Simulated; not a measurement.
# ZrO2: a trial structure relaxed

Where does ZrO2 go from the start given, structure listed in a database for this formula (Pca2_1, No. 29)?

Program: an electronic-structure code. Level of theory: DFT PBE, scalar-relativistic, plane waves, PAW. These are calculated values, not measurements.

## (1) The system as given

The structure is orthorhombic, space group Pca2_1 (No. 29). The conventional cell has a = 5.283 Å, b = 5.075 Å, c = 5.101 Å, α = 90.00°, β = 90.00°, γ = 90.00°. Zr (site symmetry 1) is surrounded by 7 O at 2.04 to 2.27 Å. O (site symmetry 1) has 4 Zr at 2.13 to 2.27 Å as nearest neighbours. O (site symmetry 1) has 3 Zr at 2.04 to 2.16 Å as nearest neighbours.

Coordinates:

```xyz
12
Lattice="5.2834 0.0000 0.0000 0.0000 5.0747 0.0000 0.0000 0.0000 5.1011" Properties=species:S:1:pos:R:3 pbc="T T T"
Zr    0.1600    3.7225    3.8210
Zr    2.8017    1.3522    3.8210
Zr    5.1235    1.3522    1.2705
Zr    2.4818    3.7225    1.2705
O     1.2145    2.3511    2.5548
O     1.9286    4.7328    3.0918
O     4.5703    0.3418    3.0918
O     3.8562    2.7236    2.5548
O     0.7131    4.7328    0.5413
O     4.0689    2.7236    0.0043
O     3.3548    0.3418    0.5413
O     1.4272    2.3511    0.0043
```

## (2) Quick check of gap, pressure and forces

File input.yaml:

```yaml
crystal:
  lattice:
    - [5.28340254, 0.0, 0.0]
    - [0.0, 5.07466648, 0.0]
    - [0.0, 0.0, 5.10110803]
  atoms:
    - { symbol: Zr, position: [0.03027406, 0.73353745, 0.74905537] }
    - { symbol: Zr, position: [0.53027406, 0.26646255, 0.74905537] }
    - { symbol: Zr, position: [0.96972594, 0.26646255, 0.24905537] }
    - { symbol: Zr, position: [0.46972594, 0.73353745, 0.24905537] }
    - { symbol: O, position: [0.2298769, 0.46329811, 0.50083504] }
    - { symbol: O, position: [0.36503085, 0.93263965, 0.60611058] }
    - { symbol: O, position: [0.86503085, 0.06736035, 0.60611058] }
    - { symbol: O, position: [0.7298769, 0.53670189, 0.50083504] }
    - { symbol: O, position: [0.13496915, 0.93263965, 0.10611058] }
    - { symbol: O, position: [0.7701231, 0.53670189, 0.00083504] }
    - { symbol: O, position: [0.63496915, 0.06736035, 0.10611058] }
    - { symbol: O, position: [0.2701231, 0.46329811, 0.00083504] }
basis:
  ecutwfc: 420
kpoints:
  mp_grid: { grid: [4, 4, 4] }
hamiltonian:
  xc: pbe
scf:
  occupations: { method: gaussian, width: 0.1 }
  lower_state_search: "off"
output:
  forces: true
  stress: true
  eigenvalues: true
```

On the command line:

```console
dft run input.yaml --threads 1 --pin off --max-ram 2560MiB --backend cpu --events-out ev --progress --plain --runs-dir out
```

What it wrote, cut to the lines that bear on the results:

```text
Warning: RAYON_NUM_THREADS=1 ignored (pool sized by the plan → 1); use --threads N
[...]
Pseudopotentials: kind: paw
Pseudopotential: Zr, paw, valence charge 12, recommended cutoff 420 eV (normal), Zr.paw
Pseudopotential: O, paw, valence charge 6, recommended cutoff 420 eV (normal), O.paw
Functional definition: PBE
[...]
Crystal: 12 atoms, lattice volume = 136.768 Å³
Basis set: ecut = 420 eV, 2641 PW (Γ), exchange–correlation on 72×72×72 points (8 copies of the dense FFT grid, shifted against one another)
Bands: 60, of which v1, the nominal top of the filled ones, is band 48 counted from 1 (47 counted from 0)
Symmetry: 4 space group operations
Space group: Pca21 (ITA 29), of the structure as read, at distance tolerance 5.2e-5 Å
k-points: 27 of 64 (time reversal used)
[...]
SCF iter   1: F=—  HF=-21295.822636 eV  |F-HF|=—  |Δ(HF+E_count)|=         —  Δρ=4.24e-3  dr2=2.06e-2  ethr=1.77e-3  ⟨swp⟩=4.8  Hψ=6122  notcnv=0
[...]
SCF iter   7: F=-21295.820055 eV  HF=-21295.820055 eV  |F-HF|=1.40e-8  |Δ(HF+E_count)|=   2.94e-8  Δρ=3.85e-6  dr2=9.91e-9  ethr=1.04e-10  ⟨swp⟩=9.2  Hψ=6386  notcnv=0
[...]
SCF converged after 7 iterations
Free energy (F): -21295.820055 eV
[...]
E sigma→0 (E₀):  -21295.820055 eV
Fermi energy:    13.039892 eV
[...]
--- Forces (eV/Å), atoms counted from 1 ---
  atom   1  Zr     0.01830967     0.01101223    -0.03916081
  atom   2  Zr     0.01830967    -0.01101223    -0.03916081
  atom   3  Zr    -0.01830967    -0.01101223    -0.03916081
  atom   4  Zr    -0.01830967     0.01101223    -0.03916081
  atom   5  O     -0.00895963    -0.00623322     0.02010829
  atom   6  O      0.02241302     0.00625740     0.01903865
  atom   7  O      0.02241302    -0.00625740     0.01903865
  atom   8  O     -0.00895963     0.00623322     0.02010829
[...]
--- Stress (GPa, compression-positive) ---
        3.703680       0.000000       0.000000
        0.000000       3.521300       0.000000
        0.000000       0.000000       3.451607
  P = ⅓ Tr σ = 3.5589 GPa (35.589 kbar)
--- Band table (eV; the first three rows and the last of 27) ---
[...]
```

Wall time 19 s (1 thread of Arm Neoverse V1, shared host); peak memory 0.42 GiB.

The probe gives pressure 3.6 GPa, largest force 0.04 eV/Å, gap on this mesh 3.89 eV. By this gap the next run takes a mesh of 4×6×6 and a smearing of 0.02 eV.

(Continued in part 2 of 2.)
